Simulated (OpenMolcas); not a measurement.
# SPW92/ANO-RCC-VDZP (DKH2) run of AsH3 (arsine)

We compute a single-point energy of AsH3 (arsine). 

Program for the calculation: OpenMolcas 26.06.

9 further runs of the same task are left out: 9 set aside as unsound or not needed.

**Experimental background.**

From NIST CCCBDB, for the gas: dipole moment 0.2 D.

The runs below are set against these values where they give the same quantity.

## (1) The structure to begin with

AsH3: 4 atoms, total charge 0, spin state singlet. As SMILES, `[AsH3]`. The coordinates come from a PBE0-D4/def2-TZVP relaxation.

Bond lengths: As1–H2 1.522 Å, As1–H3 1.522 Å, As1–H4 1.522 Å. Angles: H2–As1–H3 92.0°, H2–As1–H4 92.0°, H3–As1–H4 92.0°.

## (2) A single-point energy at SPW92/ANO-RCC-VDZP (DKH2)

The input, job.inp:

```
* AsH3 Kohn-Sham DFT

&GATEWAY
 Coord
 4
 bohr
 As    -0.40780290     0.92143046    -0.65384524
 H      0.66121517     1.19109438     2.00197586
 H     -2.01822750    -1.33320178     0.11546227
 H      1.76481523    -0.77951203    -1.46359288
 Basis=ANO-RCC-VDZP
 Group=NoSym

&SEWARD

&SCF
 KSDFT=2
 1.0 LDA_X
 1.0 LDA_C_PW
 Thresholds=1e-07 0.0001 0.0001 0.001
 PrOrbitals=0
```

Launch:

```sh
export MOLCAS_MEM=1860
pymolcas job.inp > job.log
```

Standard output:

```text
--- Start Module: gateway ---
[...]
--- Stop Module: gateway /rc=_RC_ALL_IS_WELL_ ---
--- Start Module: seward ---
[...]
      Basis functions           42
--- Stop Module: seward /rc=_RC_ALL_IS_WELL_ ---
[...]
--- Start Module: scf ---
[...]
       Convergence after   9 Iterations
[...]
::    Total KS-DFT energy                           -2259.0061577757
[...]
      Total spin, S                                     0.0000000000
[...]
      Total electronic charge=   36.000000
      Total            charge=   -0.000000
[...]
      Dipole Moment (debye):
      Origin of the operator (angstrom)=   -0.2046    0.4624   -0.3281
                   X=  1.2541E-01               Y= -2.8355E-01               Z=  2.0125E-01           Total=  3.6963E-01
      Quadrupole Moment (debye*angstrom):
[...]
--- Stop Module: scf /rc=_RC_ALL_IS_WELL_ ---
[...]
```

Wall time 3.6 s (1 thread of Arm Neoverse V2, shared host); peak memory 0.41 GiB.

## (3) Summary of results

At SPW92/ANO-RCC-VDZP (DKH2):

```
     quantity           value
 total energy  -2259.00616 Eh
dipole moment          0.37 D
  HOMO energy        -6.82 eV
  LUMO energy        -0.68 eV
HOMO–LUMO gap         6.14 eV
```

Experiment gives 0.20 D for the dipole moment (NIST CCCBDB), so the computed value is 0.17 D (85 %) too high.
